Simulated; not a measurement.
# CH₃Ge (doublet): one geometry, many settings at twist about Ge1–C2 = 27.2°

What do other methods and options give for CH₃Ge (doublet) at this geometry, and how long do they take?

Program: an electronic-structure code, Gaussian basis. Level of theory: the settings change from run to run. These are calculated values, not measurements.

16 further runs of the same task are left out: 1 for a mislabelled method, 14 that didn't finish, 1 set aside as unsound or not needed.

### 1 The geometry

The geometry derives from a PBE0/def2-TZVP stationary point (not a proven minimum). One half is turned about the bond named; the halves are rigid. No spin-orbit coupling is included. The filled d shell of Ge may be among the frozen orbitals whatever the setting's name suggests; the logs give the count.

5 atoms, charge 0, spin multiplicity 2.

Atoms are counted from 1 here; the program's logs count them from 0.

Bond lengths: Ge1–C2 1.750 Å, Ge1–H3 1.529 Å, Ge1–H4 1.522 Å, C2–H5 1.077 Å. Angles: C2–Ge1–H3 123.1°, C2–Ge1–H4 120.6°, H3–Ge1–H4 116.3°, Ge1–C2–H5 152.0°.

### 2 CISD/cc-pVDZ

Contents of in.yaml:

```yaml
crystal:
  periodic: [false, false, false]
  atoms:
    - {symbol: Ge, position_ang: [-0.002654, 0.009868, 0.252208]}
    - {symbol: C, position_ang: [-0.002654, -0.092028, -1.495279]}
    - {symbol: H, position_ang: [-0.002654, 1.336922, 1.010968]}
    - {symbol: H, position_ang: [-0.002654, -1.252390, 1.102301]}
    - {symbol: H, position_ang: [0.228161, 0.300931, -2.471445]}
basis:
  gaussian: {orbitals: cc-pVDZ}
magnetization: {spin_polarized: false, initial_magnetization: 1}
correlation: {active_space: {ras: {orbitals: [5, 1, 35], electrons: 11, max_holes: 2, max_particles: 2}, fixed_orbitals: true}}
accuracy: high
```

Launch:

```sh
> dft run in.yaml --threads 1 --pin off --events-out ev --progress --plain --max-ram 2393MiB
```

The program printed:

```text
Functional definition: HF
  name "HF"
  cite "Fock, Z. Phys. 61, 126 (1930) doi:10.1007/BF01340294"
  parent pbe
  exchange = exact_x
  correlation = 0
1202 factors; integrals over basis functions are off by at most 4.7e-9 eV
mean field evaluation 1: about -57544.8686 eV, gradient 2.0e1 eV
mean field evaluation 2: about -57544.8772 eV, gradient 2.0e1 eV
mean field evaluation 4: about -57546.7190 eV, gradient 2.8e0 eV
mean field evaluation 8: about -57546.7781 eV, gradient 5.9e-3 eV
mean field evaluation 16: about -57545.8886 eV, gradient 4.2e0 eV
mean field -57546.77806200 eV, -2114.8050871715 hartree, gradient 1.9e-8 eV, S^2 0.750000; 3 other end points of the search recorded, 0 dependent functions left out
reference -57546.77806200 eV, -2114.8050871715 hartree; 21, 20 occupied and 35, 36 virtual orbitals, 1202 factors
state -57552.90867963 eV, -2115.0303832138 hartree
Total energy: -57552.90867963 eV, -2115.0303832138 hartree
```

It took 4.8 s on 1 thread of Arm Neoverse V1, shared host.

From the report: 80,541 determinants.

### 3 BCCD on UHF/STO-3G

Changes to in.yaml since step 2:

```diff
@@ -9,5 +9,5 @@
 basis:
-  gaussian: {orbitals: cc-pVDZ}
-magnetization: {spin_polarized: false, initial_magnetization: 1}
-correlation: {active_space: {ras: {orbitals: [5, 1, 35], electrons: 11, max_holes: 2, max_particles: 2}, fixed_orbitals: true}}
-accuracy: high
+  gaussian: {orbitals: STO-3G}
+magnetization: {spin_polarized: true, initial_magnetization: 1}
+correlation: {method: bccd, electrons: all}
+scf: {lower_state_search: full}
```

Same command.

The program printed, cut to the lines that bear on the results:

```text
Functional definition: HF
  name "HF"
  cite "Fock, Z. Phys. 61, 126 (1930) doi:10.1007/BF01340294"
  parent pbe
[...]
283 factors; integrals over basis functions are off by at most 2.9e-5 eV
[...]
mean field -56892.95038234 eV, -2090.7773631240 hartree, gradient 1.5e-6 eV, S^2 1.443643; 12 other end points of the search recorded, 0 dependent functions left out
determinant -56892.95038234 eV, -2090.7773631240 hartree, with singles and doubles -56895.84328758 eV, -2090.8836754307 hartree
determinant -56891.89601988 eV, -2090.7386160184 hartree, with singles and doubles -56895.86996799 eV, -2090.8846559177 hartree
determinant -56889.92897790 eV, -2090.6663285591 hartree, with singles and doubles -56892.00525097 eV, -2090.7426301869 hartree
determinant -56889.79993714 eV, -2090.6615863986 hartree, with singles and doubles -56892.46603532 eV, -2090.7595636996 hartree
determinant -56892.95038234 eV, -2090.7773631240 hartree, with singles and doubles -56895.90357961 eV, -2090.8858911223 hartree
determinant -56891.89601988 eV, -2090.7386160184 hartree, with singles and doubles -56895.92697913 eV, -2090.8867510386 hartree
reference -56892.95038234 eV, -2090.7773631240 hartree; 21, 20 occupied and 5, 6 virtual orbitals, 283 factors
second order -1.66513810 eV of doubles, -0.00000000 eV of singles
cycle   1  -3.11288958 eV  change   -1.6e-1 eV  update   6.3e-2
[...]
cycle  14  -2.97255213 eV  change   -1.2e-5 eV  update   1.7e-5
Total energy: -56895.92293447 eV, -2090.8866024000 hartree
```

Run time: 5 s. Hardware: 1 thread of Arm Neoverse V1, shared host.

From the report: ⟨S²⟩ of the determinant 1.444 (pure doublet: 0.75); correlation -2.9726 eV; largest double amplitude 0.24. The determinant is far from a pure spin state, so its energy mixes those of several spin states (harmless only where they are near-degenerate, as at dissociation).

### 4 NEVPT2(5,7)/6-31G

Changes to in.yaml since step 3:

```diff
@@ -9,5 +9,5 @@
 basis:
-  gaussian: {orbitals: STO-3G}
-magnetization: {spin_polarized: true, initial_magnetization: 1}
-correlation: {method: bccd, electrons: all}
-scf: {lower_state_search: full}
+  gaussian: {orbitals: 6-31G}
+magnetization: {spin_polarized: false, initial_magnetization: 1}
+correlation: {method: sc_nevpt2, electrons: outside_noble_gas, active_space: {window: {electrons: 5, orbitals: 7}}}
+scf: {lower_state_search: off}
```

The command is unchanged.

The program printed, cut to the lines that bear on the results:

```text
Functional definition: HF
  name "HF"
  cite "Fock, Z. Phys. 61, 126 (1930) doi:10.1007/BF01340294"
  parent pbe
[...]
475 factors; integrals over basis functions are off by at most 4.4e-4 eV
[...]
mean field -57537.73761783 eV, -2114.4728569760 hartree, gradient 3.5e-6 eV, S^2 0.750000; 0 other end points of the search recorded, 0 dependent functions left out
reference -57537.73761783 eV, -2114.4728569760 hartree; 21, 20 occupied and 23, 24 virtual orbitals, 475 factors
state -57539.75968989 eV, -2114.5471667536 hartree
state -57539.75968989 eV, -2114.5471667536 hartree; corrected -57541.70328842 eV, -2114.6185926822 hartree
Total energy: -57541.70328842 eV, -2114.6185926822 hartree
Checks for a lower state left out: stability, starts, cluster_reference, orbital_swaps, neighbouring_geometries, increment
```

Wall time 3 s (1 thread of Arm Neoverse V1, shared host).

From the report: 735 determinants; active occupations 1.97, 1.85, 0.99, 0.15, 0.03, 0.01, 0.00.

### 5 BCCD on UHF/cc-pVDZ

Contents of in.yaml:

```yaml
crystal:
  periodic: [false, false, false]
  atoms:
    - {symbol: Ge, position_ang: [-0.002654, 0.009868, 0.252208]}
    - {symbol: C, position_ang: [-0.002654, -0.092028, -1.495279]}
    - {symbol: H, position_ang: [-0.002654, 1.336922, 1.010968]}
    - {symbol: H, position_ang: [-0.002654, -1.252390, 1.102301]}
    - {symbol: H, position_ang: [0.228161, 0.300931, -2.471445]}
basis:
  gaussian: {orbitals: cc-pVDZ}
magnetization: {spin_polarized: true, initial_magnetization: 1}
correlation: {method: bccd, electrons: outside_noble_gas, diis_vectors: 2}
output: {forces: true}
```

The command is unchanged.

The program printed, cut to the lines that bear on the results:

```text
Functional definition: HF
  name "HF"
  cite "Fock, Z. Phys. 61, 126 (1930) doi:10.1007/BF01340294"
  parent pbe
[...]
590 factors; integrals over basis functions are off by at most 1.0e-3 eV
[...]
mean field -57547.30586428 eV, -2114.8244835473 hartree, gradient 1.9e-6 eV, S^2 1.296246; 6 other end points of the search recorded, 0 dependent functions left out
determinant -57547.30586428 eV, -2114.8244835473 hartree, with singles and doubles -57553.47980125 eV, -2115.0513715462 hartree
determinant -57545.43334953 eV, -2114.7556698997 hartree, with singles and doubles -57551.76088099 eV, -2114.9882023918 hartree
determinant -57544.98822785 eV, -2114.7393119795 hartree, with singles and doubles -57550.66911460 eV, -2114.9480807169 hartree
15 core orbitals not correlated: weight in the atoms' cores, before any rotation towards them, 0.998 or more for the frozen orbitals, at most 0.001 for the correlated occupied ones
reference -57547.30586428 eV, -2114.8244835473 hartree; 6, 5 occupied and 35, 36 virtual orbitals, 590 factors
second order -4.90456699 eV of doubles, -0.00000000 eV of singles
cycle   1  -6.19919359 eV  change   -2.5e-2 eV  update   4.3e-2
[...]
cycle  31  -6.18713604 eV  change   -1.7e-7 eV  update   1.6e-6
[...]
Total energy: -57553.49300032 eV, -2115.0518566029 hartree
Atom 0 at    -0.002654     0.009868     0.252208 Å, force     0.192040     0.083345     0.835660 eV/Å
Atom 1 at    -0.002654    -0.092028    -1.495279 Å, force     0.109013    -0.299585    -0.501732 eV/Å
Atom 2 at    -0.002654     1.336922     1.010968 Å, force    -0.067932     0.108609     0.076914 eV/Å
Atom 3 at    -0.002654    -1.252390     1.102301 Å, force    -0.142865    -0.121120     0.098941 eV/Å
Atom 4 at     0.228161     0.300931    -2.471445 Å, force    -0.090257     0.228751    -0.509782 eV/Å
Dipole moment:     0.037995     0.078018     0.139791 e Å
```

Run time: 19 s. Hardware: 1 thread of Arm Neoverse V1, shared host.

From the report: ⟨S²⟩ of the determinant 1.296 (pure doublet: 0.75); correlation -6.1871 eV; largest double amplitude 0.13. The determinant is far from a pure spin state, so its energy mixes those of several spin states (harmless only where they are near-degenerate, as at dissociation).

### 6 CCSD(T) on ROHF/cc-pVDZ

Changes to in.yaml since step 5:

```diff
@@ -10,4 +10,5 @@
   gaussian: {orbitals: cc-pVDZ}
-magnetization: {spin_polarized: true, initial_magnetization: 1}
-correlation: {method: bccd, electrons: outside_noble_gas, diis_vectors: 2}
+magnetization: {spin_polarized: false, initial_magnetization: 1}
+correlation: {method: ccsd_t, electrons: outside_noble_gas}
+accuracy: high
 output: {forces: true}
```

Same command.

The program printed, cut to the lines that bear on the results:

```text
Functional definition: HF
  name "HF"
  cite "Fock, Z. Phys. 61, 126 (1930) doi:10.1007/BF01340294"
  parent pbe
[...]
1202 factors; integrals over basis functions are off by at most 4.7e-9 eV
[...]
mean field -57546.77806200 eV, -2114.8050871715 hartree, gradient 1.9e-8 eV, S^2 0.750000; 5 other end points of the search recorded, 0 dependent functions left out
[...]
determinant -57546.77806200 eV, -2114.8050871715 hartree, with singles and doubles -57553.50190732 eV, -2115.0521839293 hartree
determinant -57545.36325292 eV, -2114.7530938965 hartree, with singles and doubles -57551.75916384 eV, -2114.9881392878 hartree
determinant -57543.54833309 eV, -2114.6863968231 hartree, with singles and doubles -57549.84158832 eV, -2114.9176696870 hartree
determinant -57546.71253320 eV, -2114.8026790322 hartree, with singles and doubles -57553.49655385 eV, -2115.0519871930 hartree
[...]
reference -57546.77806200 eV, -2114.8050871715 hartree; 6, 5 occupied and 35, 36 virtual orbitals, 1202 factors
second order -5.68105532 eV of doubles, -0.06481803 eV of singles
cycle   1  -6.72611276 eV  change   -4.4e-7 eV  update   2.1e-6
[...]
cycle  18  -6.72611173 eV  change   3.6e-10 eV  update  9.5e-10
perturbative correction -0.25038245 eV, -0.0092013855 hartree
[...]
Total energy: -57553.75455619 eV, -2115.0614686040 hartree
Atom 0 at    -0.002654     0.009868     0.252208 Å, force     0.190859     0.089543     1.036161 eV/Å
Atom 1 at    -0.002654    -0.092028    -1.495279 Å, force     0.080115    -0.336544    -0.686920 eV/Å
Atom 2 at    -0.002654     1.336922     1.010968 Å, force    -0.067447     0.146696     0.100155 eV/Å
Atom 3 at    -0.002654    -1.252390     1.102301 Å, force    -0.138088    -0.149186     0.115264 eV/Å
Atom 4 at     0.228161     0.300931    -2.471445 Å, force    -0.065438     0.249492    -0.564660 eV/Å
Dipole moment:     0.037604     0.076824     0.125380 e Å
```

It took 31 s on 1 thread of Arm Neoverse V1, shared host; peak memory 0.3 GiB.

From the report: correlation -6.9765 eV; T1 0.030; largest double amplitude 0.14.

### 7 All runs side by side

Where basis and cores are those of an earlier RCCSDT(Q)/cc-pVDZ run (-57553.8121 eV), and the state is the same kind, the miss against it is given.

```tsv
level	correlated	functions	energy (eV)	from RCCSDT(Q) (meV)	time
CISD/cc-pVDZ	outside noble gas	56	-57552.9087	903.4	4.8 s
BCCD on UHF/STO-3G	all	26	-56895.9229		5 s
NEVPT2(5,7)/6-31G	outside noble gas	44	-57541.7033		3 s
BCCD on UHF/cc-pVDZ	outside noble gas	56	-57553.4930	319.1	19 s
CCSD(T) on ROHF/cc-pVDZ	outside noble gas	56	-57553.7546	57.5	31 s
```

### 8 What came out

```
quantity                          value
    runs                              5
quickest         NEVPT2(5,7)/6-31G, 3 s
 slowest  CCSD(T) on ROHF/cc-pVDZ, 31 s
```

Total energies in different bases, with other cores or another treatment of relativity can't be set against each other. CCSD(T) on ROHF/cc-pVDZ took 10 times as long as NEVPT2(5,7)/6-31G; the jobs differ in more than the method. Among the correlated runs with a miss given, it spans +58 to +903 meV.
